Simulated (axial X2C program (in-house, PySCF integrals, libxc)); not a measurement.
# IAl: from the state search to constants

What are the state, bond length, wavenumber and bond energy of IAl, and what does spin–orbit coupling change?

The runs use an in-house X2C program for linear molecules on PySCF integrals; all-electron X2C, I dyall-cv3z, Al dyall-v3z.

All values are calculated.

**What was measured.**

Huber and Herzberg, Constants of Diatomic Molecules, 1979 reports, for the gas: bond length Re 2.5371 Å; harmonic wavenumber ωe 316.1 cm⁻¹.

The results are compared with them further down.

### Step 1. Set-up

task.json

```json
{"zs": [53, 13], "q": 0, "bas": ["dyall-cv3z", "dyall-v3z"], "levels": ["PBE0", "HF", "TPSS", "BLYP", "TPSSh"], "cc": true, "r0": 2.59, "thr": -2.0, "nmax": 140}
```

Keys: zs atomic numbers; q charge; bas basis sets; levels methods (HF also brings MP2); cc coupled cluster on or off; r0 starting distance in Å; thr threshold in hartree for freezing inner shells (an s shell follows its p shell); nmax most natural virtual spinors.

On the command line:

```
> python so2c.py task.json out
```

Spin-free means the one-electron spin-free X2C Hamiltonian; two-component (2c) means X2C with spin–orbit coupling and atomic mean-field two-electron Coulomb and Gaunt terms. Basis: I dyall-cv3z contracted to [11s12p8d4f1g], Al dyall-v3z contracted to [8s8p2d1f]; Gaussian nuclei, density fitting. Masses: I 126.904 u, Al 26.982 u.

Notation: σ, π±, δ± give the projection m of an orbital's angular momentum (0, ±1, ±2), α and β its spin, Λ and M_S the sums; ω is the projection of a spinor's total angular momentum and Ω the sum. Logs are in hartree.

The results follow Hamiltonian by Hamiltonian and level by level.

### Step 2. Search for the lowest determinant

Determinants are compared with PBE0 at 2.590 Å.

Spin-free determinants:

```
ΔE (eV)           state                              open shells
   0.00  M_S = 0, Λ = 0                             closed shell
   2.58  M_S = 1, Λ = 1            beyond closed shells: σα, π+α
   3.16  M_S = 0, Λ = 1            beyond closed shells: σα, π+β
   4.55  M_S = 1, Λ = 2  beyond closed shells: 2 × π+α, π+β, π-α
   4.55  M_S = 1, Λ = 0  beyond closed shells: π+α, π+β, 2 × π-α
   4.62  M_S = 0, Λ = 2  beyond closed shells: π+α, 2 × π+β, π-α
   6.24  M_S = 1, Λ = 0           beyond closed shells: π+α, π-α
```

Two-component determinants:

```csv
ΔE (eV),state,open shells
0.00,Ω = 0,closed shell
2.58,Ω = 2,"excess of +ω over −ω: ω = 1/2, ω = 3/2"
3.08,Ω = 1,excess of +ω over −ω: 2 × ω = 1/2
3.14,Ω = 1,"excess of +ω over −ω: ω = -1/2, ω = 3/2"
4.23,Ω = 1,"excess of +ω over −ω: ω = -1/2, ω = 3/2"
4.27,Ω = 3,excess of +ω over −ω: 2 × ω = 3/2
4.30,Ω = 2,"excess of +ω over −ω: ω = 1/2, ω = 3/2"
```

### Step 3. PBE0, spin-free

State followed: M_S = 0, Λ = 0 (closed shell). The scan is laid around 2.569 Å, a first estimate of the minimum, and this SCF restarts from the orbitals of the search.

The SCF at the reference distance of 2.569 Å:

```text
spin-free X2C-1e  PBE0
basis functions 173  fitting functions 937  grid points 5081
iter        total energy     max residual
   1      -7358.087575685     1.23e+00
   2      -7358.162717076     2.42e-03
   3      -7358.162743749     2.38e-03
   4      -7358.162786048     6.13e-04
   5      -7358.162788025     1.43e-04
   6      -7358.162788364     3.11e-05
   7      -7358.162788383     4.03e-06
   8      -7358.162788384     9.24e-07
converged
one-electron -10376.44981839  Coulomb 3077.85316229  exact exchange -49.62101504  xc functional -151.86925050  nuclear repulsion 141.92413325
```

Along the bond, energies from the lowest point:

```
R (Å)  E (eV)  μ (D)  HOMO (eV)  LUMO (eV)  iterations
2.235  0.6304  -0.30      -6.23      -1.55          10
2.338  0.2543   0.36      -6.42      -1.68           9
2.415  0.0970   0.87      -6.55      -1.77           9
2.492  0.0183   1.38      -6.67      -1.87           9
2.569  0.0000   1.91      -6.77      -1.97           8
2.659  0.0354   2.51      -6.87      -2.08           9
2.749  0.1151   3.12      -6.94      -2.19           8
2.864  0.2629   3.89      -6.99      -2.33           9
3.006  0.4850   4.81      -6.85      -2.51           9
3.211  0.8459   6.10      -6.55      -2.75          10
3.494  1.3477   7.76      -6.20      -3.05          10
3.853  1.9264   9.68      -5.85      -3.38          10
```

Dipoles are positive if Al is the positive end.

Outer orbitals at the reference distance:

```
symmetry  occupied  ε (eV)             atomic character
      σα       yes  -18.83    82% I s, 8% Al p, 5% Al s
      σα       yes  -10.33    49% I p, 44% Al s, 4% I s
     π-α       yes   -7.69    89% I p, 7% Al p, 4% Al d
     π+α       yes   -7.69    89% I p, 7% Al p, 4% Al d
      σα       yes   -6.77  40% Al s, 30% I p, 26% Al p
     π-α        no   -1.97     89% Al p, 6% I p, 4% I d
     π+α        no   -1.97     89% Al p, 6% I p, 4% I d
      σα        no   -0.11   62% Al p, 16% Al d, 8% I p
      σα        no    1.40    77% Al s, 12% I d, 3% I s
```

PBE0 fields in the half plane through the axis: z from -2.4 to 4.8 Å across, distance from the axis 0.15 to 2.25 Å upwards; I lies at z = 0 and Al at z = 2.569 Å; the ELF is damped to zero where the density is low.

log10 density (e/bohr³). Ten even steps from '0' (-4.32 ) to '9' (1.84 ):
```
0001122222222211222111100
0011223333322222222222110
0112233333333333333322211
1123344444443333333333221
1223444555544444444433322
1233455565554444444443322
1234456777655445665444332
2234456898655446886544332
```

ELF. Ten even steps from ' ' (0.00 ) to '@' (1.00 ):
```
        ..::::--------..        ..::======::..    
      ..::==++++++++++--::    ..--**%%%%%%##++..  
    ..--==****######**++--....::++%%@@@@@@@@%%**..
    ::==**####%%%%####**++--::--**%%@@@@@@@@@@@@++
  ..--++##%%####****####**==----==**%%@@@@@@@@@@%%
  ::==**####++::::::==####**--      ..%%@@@@@@@@@@
..--++####++::++##++::++##**....****..::@@@@@@@@@@
..--++####====**##**----##**  ++%%##**  %%@@@@@@@@
```

Re = 2.558 Å, ωe = 311 cm⁻¹, ωexe = 0.921 cm⁻¹, Be = 0.1158 cm⁻¹, De = 3.90 eV, μ = 1.83 D.

### Step 4. HF, spin-free

Output at 2.569 Å:

```text
spin-free X2C-1e  HF
basis functions 173  fitting functions 937  grid points 5081
iter        total energy     max residual
   1      -7355.156582996     2.38e-01
   2      -7355.178754449     4.29e-03
   3      -7355.179326658     1.78e-03
   4      -7355.179399375     8.22e-04
   5      -7355.179417207     1.66e-04
   6      -7355.179420954     6.88e-05
   7      -7355.179421491     3.85e-05
   8      -7355.179421597     1.24e-05
   9      -7355.179421608     1.19e-06
  10      -7355.179421608     1.91e-07
converged
one-electron -10375.32736880  Coulomb 3076.78370000  exact exchange -198.55988606  xc functional 0.00000000  nuclear repulsion 141.92413325
```

Re = 2.583 Å, ωe = 302 cm⁻¹, ωexe = 0.984 cm⁻¹, Be = 0.1136 cm⁻¹, De = 2.84 eV, μ = 2.24 D.

### Step 5. TPSS, spin-free

Output at 2.569 Å:

```text
spin-free X2C-1e  TPSS
basis functions 173  fitting functions 937  grid points 5081
iter        total energy     max residual
   1      -7358.330121896     1.38e-01
   2      -7358.331434831     4.67e-03
   3      -7358.330726376     4.74e-03
   4      -7358.331644903     2.43e-03
   5      -7358.331788358     6.20e-04
   6      -7358.331790839     4.97e-05
   7      -7358.331791000     2.43e-05
   8      -7358.331791021     3.56e-07
   9      -7358.331791021     1.76e-07
converged
one-electron -10375.66194693  Coulomb 3077.03947691  exact exchange 0.00000000  xc functional -201.63345426  nuclear repulsion 141.92413325
```

Re = 2.571 Å, ωe = 305 cm⁻¹, ωexe = 0.918 cm⁻¹, Be = 0.1146 cm⁻¹, De = 3.92 eV, μ = 1.66 D.

### Step 6. BLYP, spin-free

Output at 2.569 Å:

```text
spin-free X2C-1e  BLYP
basis functions 173  fitting functions 937  grid points 5081
iter        total energy     max residual
   1      -7358.873264281     9.10e-02
   2      -7358.879570982     3.79e-03
   3      -7358.878490189     6.07e-03
   4      -7358.879914874     1.19e-03
   5      -7358.879915954     5.02e-04
   6      -7358.879923115     1.25e-04
   7      -7358.879923533     1.11e-05
   8      -7358.879923535     1.24e-06
converged
one-electron -10376.26573875  Coulomb 3077.64880822  exact exchange 0.00000000  xc functional -202.18712626  nuclear repulsion 141.92413325
```

Re = 2.606 Å, ωe = 287.5 cm⁻¹, ωexe = 0.943 cm⁻¹, Be = 0.1116 cm⁻¹, De = 3.78 eV, μ = 2.09 D.

### Step 7. TPSSh, spin-free

The SCF at the reference distance of 2.569 Å:

```text
spin-free X2C-1e  TPSSh
basis functions 173  fitting functions 937  grid points 5081
iter        total energy     max residual
   1      -7358.344749568     1.46e-01
   2      -7358.345662632     3.70e-03
   3      -7358.345569418     3.21e-03
   4      -7358.345758092     8.86e-04
   5      -7358.345783479     4.64e-04
   6      -7358.345785250     3.57e-05
   7      -7358.345785308     1.34e-05
   8      -7358.345785313     6.99e-07
   9      -7358.345785313     2.21e-07
converged
one-electron -10375.81713069  Coulomb 3077.20624511  exact exchange -19.84684299  xc functional -181.81219000  nuclear repulsion 141.92413325
```

Re = 2.564 Å, ωe = 308 cm⁻¹, ωexe = 0.919 cm⁻¹, Be = 0.1152 cm⁻¹, De = 3.89 eV, μ = 1.70 D.

### Step 8. Correlated methods, spin-free

Correlated methods: 10 electrons correlated (frozen shells, counted by type: I 4 s, 3 p, 2 d; Al 2 s, 1 p), 218 virtual spinors in MP2, 120 natural virtuals in coupled cluster.

Output of the correlated part at 2.569 Å:

```text
correlated 10  virtual 218  natural virtual 120  E(MP2) -0.193774651  MP2 remainder -0.001847842
iter   CCSD correlation   residual
   1     -0.207716762   1.26e-01
   2     -0.214962837   5.25e-02
   3     -0.215972043   1.92e-02
   4     -0.215964560   6.12e-03
   5     -0.215978402   1.44e-03
   6     -0.215974076   5.11e-04
   7     -0.215973763   1.70e-04
   8     -0.215975168   6.24e-05
   9     -0.215974792   2.37e-05
  10     -0.215974769   8.43e-06
  11     -0.215974665   2.74e-06
  12     -0.215974655   1.06e-06
(T) -0.009654356  T1 0.0197  D1 0.0244  max T2 0.089
```

T1 in the output is the amplitude norm over the root of the electron number; divide by √2 for the Lee–Taylor value.

MP2: Re = 2.555 Å, ωe = 319 cm⁻¹, Be = 0.1161 cm⁻¹, De = 3.92 eV.

CCSD: Re = 2.558 Å, ωe = 317 cm⁻¹, ωexe = 0.992 cm⁻¹, Be = 0.1158 cm⁻¹, De = 3.67 eV. T1 at Re = 0.014 (Lee–Taylor, the printed value over √2).

CCSD(T): Re = 2.558 Å, ωe = 317 cm⁻¹, ωexe = 0.984 cm⁻¹, Be = 0.1158 cm⁻¹, De = 3.79 eV. T1 at Re = 0.014 (Lee–Taylor, the printed value over √2).

### Step 9. The spin-free curves together

Energy (eV) of the followed determinant, spin-free, from each level's lowest point:

```
R (Å)   PBE0     HF    MP2   CCSD  CCSD(T)   TPSS   BLYP  TPSSh
2.235  0.630  0.716  0.645    n/a      n/a  0.665  0.749  0.647
2.338  0.254  0.307  0.257  0.264    0.264  0.278  0.336  0.266
2.415  0.097  0.130  0.096  0.101    0.100  0.113  0.151  0.104
2.492  0.018  0.034  0.017  0.019    0.019  0.026  0.045  0.022
2.569  0.000  0.000  0.000  0.000    0.000  0.000  0.000  0.000
2.659  0.035  0.019  0.039  0.036    0.037  0.027  0.005  0.031
2.749  0.115  0.084  0.124  0.118    0.120  0.098  0.054  0.107
2.864  0.263  0.214  0.278  0.270    0.272  0.235  0.164  0.250
3.006  0.485  0.416  0.510    n/a      n/a  0.444  0.341  0.466
3.211  0.846  0.749  0.883    n/a      n/a  0.787  0.641  0.818
3.494  1.348  1.219  1.403    n/a      n/a  1.263  1.065  1.307
3.853  1.926  1.771  2.010    n/a      n/a  1.808  1.556  1.868
```

### Step 10. PBE0, 2c

State followed: Ω = 0 (closed shell). The scan is laid around 2.569 Å, a first estimate of the minimum, and this SCF restarts from the orbitals of the search.

Output at 2.569 Å:

```text
two-component X2C + atomic mean field  PBE0
basis functions 173  fitting functions 937  grid points 5081
iter        total energy     max residual
   1      -7355.083587080     1.23e+00
   2      -7355.158949140     2.42e-03
   3      -7355.158973220     2.47e-03
   4      -7355.159019337     6.16e-04
   5      -7355.159021456     1.44e-04
   6      -7355.159021776     3.11e-05
   7      -7355.159021795     4.10e-06
   8      -7355.159021796     9.36e-07
converged
one-electron -10367.49762004  Coulomb 3076.14853579  exact exchange -49.59210264  xc functional -151.78632401  nuclear repulsion 141.92413325  atomic mean-field constant -4.35564414
```

Along the bond, energies from the lowest point:

```
R (Å)  E (eV)  μ (D)  HOMO (eV)  LUMO (eV)  iterations
2.235  0.6396  -0.33      -6.21      -1.58          10
2.338  0.2605   0.33      -6.39      -1.70           9
2.415  0.1011   0.83      -6.51      -1.80           9
2.492  0.0204   1.34      -6.62      -1.89           9
2.569  0.0000   1.86      -6.71      -1.98           8
2.659  0.0331   2.46      -6.78      -2.09           9
2.749  0.1106   3.06      -6.81      -2.20           8
2.864  0.2556   3.82      -6.79      -2.34           9
3.006  0.4742   4.72      -6.57      -2.51           9
3.211  0.8302   5.98      -6.26      -2.74          10
3.494  1.3249   7.58      -5.92      -3.03          10
3.853  1.8934   9.39      -5.60      -3.34          11
```

Dipoles are positive if Al is the positive end.

Outer spinors at the reference distance:

```csv
ω,occupied,ε (eV),atomic character,λ mixture
1/2,yes,-18.84,"82% I s, 8% Al p, 5% Al s",100% σ
1/2,yes,-10.38,"51% I p, 42% Al s, 4% I s","98% σ, 2% π"
1/2,yes,-8.06,"84% I p, 6% Al p, 5% Al s","93% π, 7% σ"
3/2,yes,-7.40,"88% I p, 8% Al p, 4% Al d",100% π
1/2,yes,-6.71,"37% Al s, 33% I p, 26% Al p","95% σ, 5% π"
1/2,no,-1.98,"90% Al p, 5% I p, 4% I d",100% π
3/2,no,-1.93,"88% Al p, 7% I p, 4% I d",100% π
1/2,no,-0.11,"62% Al p, 16% Al d, 8% I p",100% σ
1/2,no,1.40,"77% Al s, 12% I d, 3% I s",100% σ
```

PBE0 fields in the half plane through the axis: z from -2.4 to 4.8 Å across, distance from the axis 0.15 to 2.25 Å upwards; I lies at z = 0 and Al at z = 2.569 Å; the ELF is damped to zero where the density is low.

log10 density (e/bohr³). Ten even steps from '0' (-4.32 ) to '9' (1.84 ):
```
0001122222222211222111100
0011223333322222222222110
0112233333333333333322211
1123334444443333333333221
1223444555444444444433322
1233455565554444444443322
1234456777655445665444332
2234456898655446886544332
```

ELF. Ten even steps from ' ' (0.00 ) to '@' (1.00 ):
```
        ..::::--------..        ..::======::..    
      ..::==++++++++++--::    ..--++##%%%%##++..  
    ..--==****######**++--....::++%%@@@@@@@@%%**..
    ::==**####%%%%####**++--::--**%%@@@@@@@@@@%%++
  ..--++########****####**==----==**%%@@@@@@@@@@%%
  ::==**####++::::::==####**--      ..%%@@@@@@@@@@
..--++####++::++##++::++##**....****..::@@@@@@@@@@
..--++####====**##**----##**  ++%%##**  %%@@@@@@@@
```

Re = 2.561 Å, ωe = 310 cm⁻¹, ωexe = 0.925 cm⁻¹, Be = 0.1155 cm⁻¹, De = 3.64 eV, μ = 1.81 D.

### Step 11. HF, 2c

The SCF at the reference distance of 2.569 Å:

```text
two-component X2C + atomic mean field  HF
basis functions 173  fitting functions 937  grid points 5081
iter        total energy     max residual
   1      -7352.149005709     2.38e-01
   2      -7352.171176245     4.32e-03
   3      -7352.171752951     1.77e-03
   4      -7352.171827487     8.25e-04
   5      -7352.171846186     1.70e-04
   6      -7352.171850364     7.13e-05
   7      -7352.171851003     5.00e-05
   8      -7352.171851141     1.23e-05
   9      -7352.171851158     4.85e-06
  10      -7352.171851159     2.39e-06
converged
one-electron -10366.37399722  Coulomb 3075.07772165  exact exchange -198.44406470  xc functional 0.00000000  nuclear repulsion 141.92413325  atomic mean-field constant -4.35564414
```

Re = 2.586 Å, ωe = 301 cm⁻¹, ωexe = 0.981 cm⁻¹, Be = 0.1133 cm⁻¹, De = 2.54 eV, μ = 2.22 D.

### Step 12. TPSS, 2c

The SCF at the reference distance of 2.569 Å:

```text
two-component X2C + atomic mean field  TPSS
basis functions 173  fitting functions 937  grid points 5081
iter        total energy     max residual
   1      -7355.323280637     1.38e-01
   2      -7355.324605390     4.66e-03
   3      -7355.323894763     4.74e-03
   4      -7355.324810208     2.44e-03
   5      -7355.324957074     6.22e-04
   6      -7355.324959572     5.21e-05
   7      -7355.324959738     2.49e-05
   8      -7355.324959760     3.63e-07
   9      -7355.324959760     1.81e-07
converged
one-electron -10366.71021054  Coulomb 3075.33536020  exact exchange 0.00000000  xc functional -201.51859853  nuclear repulsion 141.92413325  atomic mean-field constant -4.35564414
```

Re = 2.574 Å, ωe = 303 cm⁻¹, ωexe = 0.925 cm⁻¹, Be = 0.1143 cm⁻¹, De = 3.69 eV, μ = 1.64 D.

### Step 13. BLYP, 2c

The SCF at the reference distance of 2.569 Å:

```text
two-component X2C + atomic mean field  BLYP
basis functions 173  fitting functions 937  grid points 5081
iter        total energy     max residual
   1      -7355.870955453     9.29e-02
   2      -7355.877259749     3.79e-03
   3      -7355.876155549     6.16e-03
   4      -7355.877608146     1.20e-03
   5      -7355.877609264     5.10e-04
   6      -7355.877616582     1.27e-04
   7      -7355.877617011     1.12e-05
   8      -7355.877617012     1.28e-06
converged
one-electron -10367.31322430  Coulomb 3075.94394624  exact exchange 0.00000000  xc functional -202.07682807  nuclear repulsion 141.92413325  atomic mean-field constant -4.35564414
```

Re = 2.610 Å, ωe = 285.3 cm⁻¹, ωexe = 0.953 cm⁻¹, Be = 0.1112 cm⁻¹, De = 3.48 eV, μ = 2.06 D.

### Step 14. TPSSh, 2c

Output at 2.569 Å:

```text
two-component X2C + atomic mean field  TPSSh
basis functions 173  fitting functions 937  grid points 5081
iter        total energy     max residual
   1      -7355.337789292     1.45e-01
   2      -7355.338715307     3.69e-03
   3      -7355.338622420     3.27e-03
   4      -7355.338810105     8.87e-04
   5      -7355.338835673     4.66e-04
   6      -7355.338837476     3.56e-05
   7      -7355.338837535     1.35e-05
   8      -7355.338837540     7.09e-07
   9      -7355.338837540     2.20e-07
converged
one-electron -10366.86502414  Coulomb 3075.50172999  exact exchange -19.83528203  xc functional -181.70875047  nuclear repulsion 141.92413325  atomic mean-field constant -4.35564414
```

Re = 2.567 Å, ωe = 307 cm⁻¹, ωexe = 0.924 cm⁻¹, Be = 0.1149 cm⁻¹, De = 3.66 eV, μ = 1.68 D.

### Step 15. Correlated methods, 2c

Correlated methods: 10 electrons correlated (frozen shells, counted by type: I 4 s, 3 p, 2 d; Al 2 s, 1 p), 218 virtual spinors in MP2, 120 natural virtuals in coupled cluster.

Output of the correlated part at 2.569 Å:

```text
correlated 10  virtual 218  natural virtual 120  E(MP2) -0.193297140  MP2 remainder -0.001847418
iter   CCSD correlation   residual
   1     -0.207237601   1.26e-01
   2     -0.214469750   5.23e-02
   3     -0.215453544   1.90e-02
   4     -0.215446902   6.09e-03
   5     -0.215460452   1.44e-03
   6     -0.215456041   5.29e-04
   7     -0.215455827   1.94e-04
   8     -0.215457376   8.47e-05
   9     -0.215456904   4.13e-05
  10     -0.215456916   2.03e-05
  11     -0.215456724   8.95e-06
  12     -0.215456742   4.16e-06
(T) -0.009578912  T1 0.0195  D1 0.0253  max T2 0.087
```

MP2: Re = 2.558 Å, ωe = 317 cm⁻¹, Be = 0.1158 cm⁻¹, De = 3.64 eV.

CCSD: Re = 2.561 Å, ωe = 315 cm⁻¹, ωexe = 0.992 cm⁻¹, Be = 0.1155 cm⁻¹, De = 3.38 eV. T1 at Re = 0.014 (Lee–Taylor, the printed value over √2).

CCSD(T): Re = 2.560 Å, ωe = 316 cm⁻¹, ωexe = 0.986 cm⁻¹, Be = 0.1156 cm⁻¹, De = 3.51 eV. T1 at Re = 0.014 (Lee–Taylor, the printed value over √2).

### Step 16. The 2c curves together

Energy (eV) of the followed determinant, 2c, from each level's lowest point:

```
R (Å)   PBE0     HF    MP2   CCSD  CCSD(T)   TPSS   BLYP  TPSSh
2.235  0.640  0.725  0.653    n/a      n/a  0.674  0.759  0.656
2.338  0.261  0.313  0.263  0.270    0.269  0.284  0.343  0.272
2.415  0.101  0.133  0.100  0.104    0.104  0.117  0.156  0.108
2.492  0.020  0.036  0.019  0.021    0.021  0.028  0.048  0.024
2.569  0.000  0.000  0.000  0.000    0.000  0.000  0.000  0.000
2.659  0.033  0.017  0.037  0.034    0.035  0.024  0.002  0.029
2.749  0.111  0.080  0.120  0.115    0.116  0.093  0.049  0.103
2.864  0.256  0.208  0.272  0.264    0.266  0.227  0.155  0.243
3.006  0.474  0.407  0.501    n/a      n/a  0.433  0.329  0.455
3.211  0.830  0.738  0.872    n/a      n/a  0.770  0.622  0.802
3.494  1.325  1.205  1.387    n/a      n/a  1.238  1.037  1.283
3.853  1.893  1.754  1.989    n/a      n/a  1.770  1.514  1.833
```

The whole job took 2.9 min on 2 threads of Arm Neoverse V1, shared host.

### Step 17. Constants

Lowest determinant that the search found at its distance, spin-free: M_S = 0, Λ = 0 (closed shell).

Lowest determinant that the search found at its distance, 2c: Ω = 0 (closed shell).

| Hamiltonian | level | Re (Å) | ωe (cm⁻¹) | De (eV) | μ (D) |
| --- | --- | --- | --- | --- | --- |
| spin-free | PBE0 | 2.558 | 311 | 3.90 | 1.83 |
| spin-free | HF | 2.583 | 302 | 2.84 | 2.24 |
| spin-free | MP2 | 2.555 | 319 | 3.92 | n/a |
| spin-free | CCSD | 2.558 | 317 | 3.67 | n/a |
| spin-free | CCSD(T) | 2.558 | 317 | 3.79 | n/a |
| spin-free | TPSS | 2.571 | 305 | 3.92 | 1.66 |
| spin-free | BLYP | 2.606 | 287.5 | 3.78 | 2.09 |
| spin-free | TPSSh | 2.564 | 308 | 3.89 | 1.70 |
| 2c | PBE0 | 2.561 | 310 | 3.64 | 1.81 |
| 2c | HF | 2.586 | 301 | 2.54 | 2.22 |
| 2c | MP2 | 2.558 | 317 | 3.64 | n/a |
| 2c | CCSD | 2.561 | 315 | 3.38 | n/a |
| 2c | CCSD(T) | 2.560 | 316 | 3.51 | n/a |
| 2c | TPSS | 2.574 | 303 | 3.69 | 1.64 |
| 2c | BLYP | 2.610 | 285.3 | 3.48 | 2.06 |
| 2c | TPSSh | 2.567 | 307 | 3.66 | 1.68 |

Dipoles are positive if Al is the positive end.

Measured (Huber and Herzberg, Constants of Diatomic Molecules, 1979): Re = 2.537102 Å, ωe = 316.1 cm⁻¹.

Differences from the measured constants (2c results):

```
  level  Re (mÅ)  ωe (%)
   PBE0      +24    -2.0
     HF      +49    -4.7
    MP2      +20    +0.4
   CCSD      +24    -0.2
CCSD(T)      +23     0.0
   TPSS      +37    -4.1
   BLYP      +73    -9.7
  TPSSh      +30    -3.0
```

Time per point (s) on 2 threads of Arm Neoverse V1, shared host (2c runs; CCSD comes with the CCSD(T) run); the times are rough: PBE0 0.26, HF 0.16, MP2 0.27, CCSD(T) 10, TPSS 0.36, BLYP 0.18, TPSSh 0.46.

Judged by the measured constants: best bond length MP2 (+20 mÅ), worst BLYP (+73 mÅ); best wavenumber CCSD(T) (0.0 %), worst BLYP (-9.7 %). At CCSD(T), going from spin-free to two-component changes Re by +3 mÅ, ωe by -0.4 %, which is small (part of it comes from the scalar share of the two-electron terms). De moves by -0.28 eV; both De rest on single-determinant atoms, which can miss part of an open shell's spin–orbit lowering.

De refers to I + Al, each in the lowest determinant found, which need not be this curve's own limit. Each curve is one determinant whose occupation by symmetry is held fixed; it was picked as the lowest of a PBE0 search that is not exhaustive. The closed shell is kept restricted; where the fragments are open shells, the energy then runs too high at long range. De is counted from the lowest determinant-based energies of the atoms at the same level, without counterpoise correction. Coupled cluster ran in a truncated set of natural virtual spinors; the MP2 energy of the rest was added. The meta-GGAs lack a current-density term, which matters for open shells with orbital currents, atoms included.
